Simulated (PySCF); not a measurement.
# SiF₄: fields and orbitals

Aim: take SiF₄ and localise its valence orbitals, analyse its density (charges, bond critical points, surface potential), pull one bond apart with RHF, UHF and CASSCF, see where an electron leaves and enters and compute its lowest excited states.

Computed with PySCF 2.14.0. Level: levels as typed in each script, gas phase, geometry from GFN2-xTB.

**1. The starting structure**

SMILES `F[Si](F)(F)F`, 5 atoms, charge 0, spin multiplicity 1.

Bond lengths: F1–Si2 1.566 Å, Si2–F3 1.566 Å, Si2–F4 1.566 Å, Si2–F5 1.566 Å. Angles: F1–Si2–F3 109.4°, F1–Si2–F4 109.5°, F1–Si2–F5 109.6°, F3–Si2–F4 109.5°, F3–Si2–F5 109.5°, F4–Si2–F5 109.4°.

As a file:

```mol
F4Si
  3D, bonds by distance, orders not assigned

  5  4  0  0  0  0  0  0  0  0999 V2000
    0.9049   -0.9373    0.8687 F   0  0
    0.0000   -0.0002    0.0001 Si  0  0
    0.9049    0.9374   -0.8688 F   0  0
   -0.9049   -0.8694   -0.9365 F   0  0
   -0.9049    0.8696    0.9365 F   0  0
  1  2  8  0
  2  3  8  0
  2  4  8  0
  2  5  8  0
M  END
```

**2. Localised orbitals (B3LYP/def2-svpd)**

input.py

```python
import numpy as np
from pyscf import gto, scf, dft, lo
from pyscf.data.elements import chemcore

def solve(mol, dm0=None, hcore=None):
    mf = (dft.UKS if mol.spin else dft.RKS)(mol, xc='b3lyp')
    mf.grids.level = 3
    mf = mf.density_fit(auxbasis='def2-universal-jkfit')
    mf.conv_tol, mf.max_cycle = 1e-8, 80
    if hcore is not None:
        mf.get_hcore = lambda *args: hcore
    mf.kernel(dm0)
    if not mf.converged:
        mf = mf.newton().run(mf.mo_coeff, mf.mo_occ, max_cycle=30)
    assert mf.converged, 'SCF not converged'
    return mf

mol = gto.M(atom='''
F      0.90491    -0.93726     0.86873
Si     0.00001    -0.00019     0.00008
F      0.90491     0.93741    -0.86879
F     -0.90492    -0.86944    -0.93655
F     -0.90492     0.86959     0.93649
''', basis='def2-svpd', charge=0, spin=0, verbose=4)
mf = solve(mol)
occ_all = mf.mo_coeff[:, mf.mo_occ > 0]
occ = occ_all[:, chemcore(mol):]
loc = lo.ibo.ibo(mol, occ, iaos=lo.iao.iao(mol, occ_all))
fock, s = mf.get_fock(), mf.get_ovlp()
ortho = lo.orth_ao(mol, 'meta_lowdin')
ortho = lo.vec_lowdin(lo.iao.iao(mol, occ_all), s)
labels = lo.iao.reference_mol(mol).ao_labels(fmt=None)
vir = lo.vvo.livvo(mol, occ_all, mf.mo_coeff[:, mf.mo_occ == 0])
both = np.hstack([loc, vir])
p = (ortho.T @ s @ both) ** 2
pop = np.array([p[[l[0] == a for l in labels]].sum(0) for a in range(mol.natm)])
spd = np.array([[p[[l[0] == a and l[2][-1] == k for l in labels]].sum(0) for k in 'spd'] for a in range(mol.natm)])
eps = np.einsum('pi,pq,qi->i', both, fock, both)
for i in np.argsort(eps):
    top = np.argsort(-pop[:, i])[:3]
    print('%3d %s %9.4f Eh ' % (i + 1, 'occ' if i < loc.shape[1] else 'vir', eps[i]), '  '.join('%s%d %.3f' % (mol.atom_symbol(a), a + 1, pop[a, i]) for a in top))
np.savez('result.npz', c=both, nocc=loc.shape[1], pop=pop, spd=spd, eps=eps, e=mf.e_tot)
```

Run with:

```
> OMP_NUM_THREADS=1 python input.py
```

What it wrote:

```text
[ENV] PYSCF_TMPDIR <dir>
[ENV] PYSCF_MAX_MEMORY 1650
[INPUT] verbose = 4
[INPUT] num. atoms = 5
[INPUT] num. electrons = 50
[INPUT] charge = 0
[INPUT] spin (= nelec alpha-beta = 2S) = 0
[INPUT] symmetry False subgroup None
[INPUT] Mole.unit = angstrom
[INPUT] Symbol           X                Y                Z      unit          X                Y                Z       unit  Magmom
[INPUT]  1 F      0.904910000000  -0.937260000000   0.868730000000 AA    1.710032067380  -1.771164707510   1.641661776193 Bohr   0.0
[INPUT]  2 Si     0.000010000000  -0.000190000000   0.000080000000 AA    0.000018897261  -0.000359047964   0.000151178090 Bohr   0.0
[INPUT]  3 F      0.904910000000   0.937410000000  -0.868790000000 AA    1.710032067380   1.771448166429  -1.641775159761 Bohr   0.0
[INPUT]  4 F     -0.904920000000  -0.869440000000  -0.936550000000 AA   -1.710050964641  -1.643003481742  -1.769823001961 Bohr   0.0
[INPUT]  5 F     -0.904920000000   0.869590000000   0.936490000000 AA   -1.710050964641   1.643286940661   1.769709618394 Bohr   0.0

nuclear repulsion = 270.89215240731
number of shells = 46
number of NR pGTOs = 174
number of NR cGTOs = 116
basis = def2-svpd
ecp = {}

******** <class 'pyscf.df.df_jk.DFRKS'> ********
method = DFRKS
initial guess = minao
damping factor = 0
level_shift factor = 0
DIIS = <class 'pyscf.scf.diis.CDIIS'>
diis_start_cycle = 1
diis_space = 8
diis_damp = 0
SCF conv_tol = 1e-08
SCF conv_tol_grad = None
SCF max_cycles = 80
direct_scf = False
XC library pyscf.dft.libxc version 7.0.0
    S. Lehtola, C. Steigemann, M. J.T. Oliveira, and M. A.L. Marques.,  SoftwareX 7, 1–5 (2018)
XC functionals = b3lyp
    P. J. Stephens, F. J. Devlin, C. F. Chabalowski, and M. J. Frisch.,  J. Phys. Chem. 98, 11623 (1994)
radial grids:
    Treutler-Ahlrichs [JCP 102, 346 (1995); DOI:10.1063/1.469408] (M4) radial grids

becke partition: Becke, JCP 88, 2547 (1988); DOI:10.1063/1.454033
pruning grids: <function nwchem_prune at 0x78358ba5f600>
grids dens level: 3
symmetrized grids: False
atomic radii adjust function: <function treutler_atomic_radii_adjust at 0x78358ba5fba0>
small_rho_cutoff = 0
Set gradient conv threshold to 0.0001
Initial guess from minao.
tot grids = 76232
******** <class 'pyscf.df.df.DF'> ********
auxbasis = def2-universal-jkfit
init E= -689.216790135886
  HOMO = -0.523971928320347  LUMO = -0.0516338209127913  gap/eV = 12.85297
cycle= 1 E= -688.618202971558  delta_E= 0.599  |g|= 0.907  |ddm|= 3.65
  HOMO = -0.376744283765338  LUMO = -0.0216955964335024  gap/eV = 9.66137
cycle= 2 E= -688.457593593997  delta_E= 0.161  |g|= 1.38  |ddm|= 2.42
  HOMO = -0.470486762446647  LUMO = -0.029812100126652  gap/eV = 11.99137
cycle= 3 E= -688.754138419492  delta_E= -0.297  |g|= 0.0314  |ddm|= 1.18
  HOMO = -0.463952594279648  LUMO = -0.0258303277049401  gap/eV = 11.92191
cycle= 4 E= -688.754299350807  delta_E= -0.000161  |g|= 0.00623  |ddm|= 0.128
  HOMO = -0.464808789493835  LUMO = -0.0263491329127294  gap/eV = 11.93109
cycle= 5 E= -688.754306231542  delta_E= -6.88e-06  |g|= 0.000394  |ddm|= 0.0128
  HOMO = -0.464807480275089  LUMO = -0.0263422908969528  gap/eV = 11.93125
cycle= 6 E= -688.754306249956  delta_E= -1.84e-08  |g|= 0.000183  |ddm|= 0.000469
  HOMO = -0.464819784787613  LUMO = -0.0263439648809465  gap/eV = 11.93153
cycle= 7 E= -688.754306254433  delta_E= -4.48e-09  |g|= 6.98e-05  |ddm|= 0.000164
  HOMO = -0.464817926039484  LUMO = -0.0263462767313603  gap/eV = 11.93142
Extra cycle  E= -688.754306253256  delta_E= 1.18e-09  |g|= 0.000111  |ddm|= 0.000121
converged SCF energy = -688.754306253256
 Iterative localization: IB/P4/2x2, 10 iter; Final gradient 2.43e-09
 Iterative localization: IB/P4/2x2, 14 iter; Final gradient 4.62e-09
  6 occ   -1.0313 Eh  F1 0.823  Si2 0.174  F3 0.001
  5 occ   -1.0312 Eh  F4 0.823  Si2 0.174  F5 0.001
  7 occ   -1.0310 Eh  F5 0.823  Si2 0.174  F4 0.001
  8 occ   -1.0308 Eh  F3 0.823  Si2 0.174  F1 0.001
  4 occ   -0.7716 Eh  F3 0.994  Si2 0.005  F4 0.000
  1 occ   -0.7715 Eh  F5 0.994  Si2 0.005  F1 0.000
  3 occ   -0.7715 Eh  F4 0.994  Si2 0.005  F3 0.000
  2 occ   -0.7714 Eh  F1 0.994  Si2 0.005  F5 0.000
 14 occ   -0.4964 Eh  F1 0.961  Si2 0.036  F5 0.001
 15 occ   -0.4963 Eh  F1 0.961  Si2 0.036  F3 0.001
 13 occ   -0.4963 Eh  F4 0.961  Si2 0.036  F3 0.001
 10 occ   -0.4963 Eh  F4 0.961  Si2 0.036  F5 0.001
  9 occ   -0.4963 Eh  F5 0.961  Si2 0.036  F1 0.001
 12 occ   -0.4962 Eh  F5 0.961  Si2 0.036  F4 0.001
 16 occ   -0.4962 Eh  F3 0.961  Si2 0.036  F4 0.001
 11 occ   -0.4962 Eh  F3 0.961  Si2 0.036  F1 0.001
 18 vir    0.0569 Eh  Si2 0.694  F3 0.078  F5 0.076
 17 vir    0.1583 Eh  Si2 0.771  F1 0.094  F3 0.057
 19 vir    0.1583 Eh  Si2 0.770  F5 0.094  F3 0.057
 20 vir    0.1585 Eh  Si2 0.770  F4 0.094  F3 0.057
```

It took 4.3 s on 1 thread of Intel Xeon 6975P-C (Granite Rapids), shared host; peak memory 0.47 GiB.

**3. What the saved matrices give**

Intrinsic bond orbitals (IBO), occupied:

- very polar σ bond F1–Si2 (F1 82 %, Si2 17 %; −28.1 eV)
- very polar σ bond F4–Si2 (F4 82 %, Si2 17 %; −28.1 eV)
- very polar σ bond F5–Si2 (F5 82 %, Si2 17 %; −28.1 eV)
- very polar σ bond F3–Si2 (F3 82 %, Si2 17 %; −28.1 eV)
- lone pair on F3 (sp1-type) (F3 99 %; −21.0 eV)
- lone pair on F5 (sp1-type) (F5 99 %; −21.0 eV)
- lone pair on F4 (sp1-type) (F4 99 %; −21.0 eV)
- lone pair on F1 (sp1-type) (F1 99 %; −21.0 eV)
- lone pair on F1 (p-type) (F1 96 %, Si2 4 %; −13.5 eV)
- lone pair on F1 (p-type) (F1 96 %, Si2 4 %; −13.5 eV)
- lone pair on F4 (p-type) (F4 96 %, Si2 4 %; −13.5 eV)
- lone pair on F4 (p-type) (F4 96 %, Si2 4 %; −13.5 eV)
- lone pair on F5 (p-type) (F5 96 %, Si2 4 %; −13.5 eV)
- lone pair on F5 (p-type) (F5 96 %, Si2 4 %; −13.5 eV)
- lone pair on F3 (p-type) (F3 96 %, Si2 4 %; −13.5 eV)
- lone pair on F3 (p-type) (F3 96 %, Si2 4 %; −13.5 eV)

(Continued in part 2 of 4.)
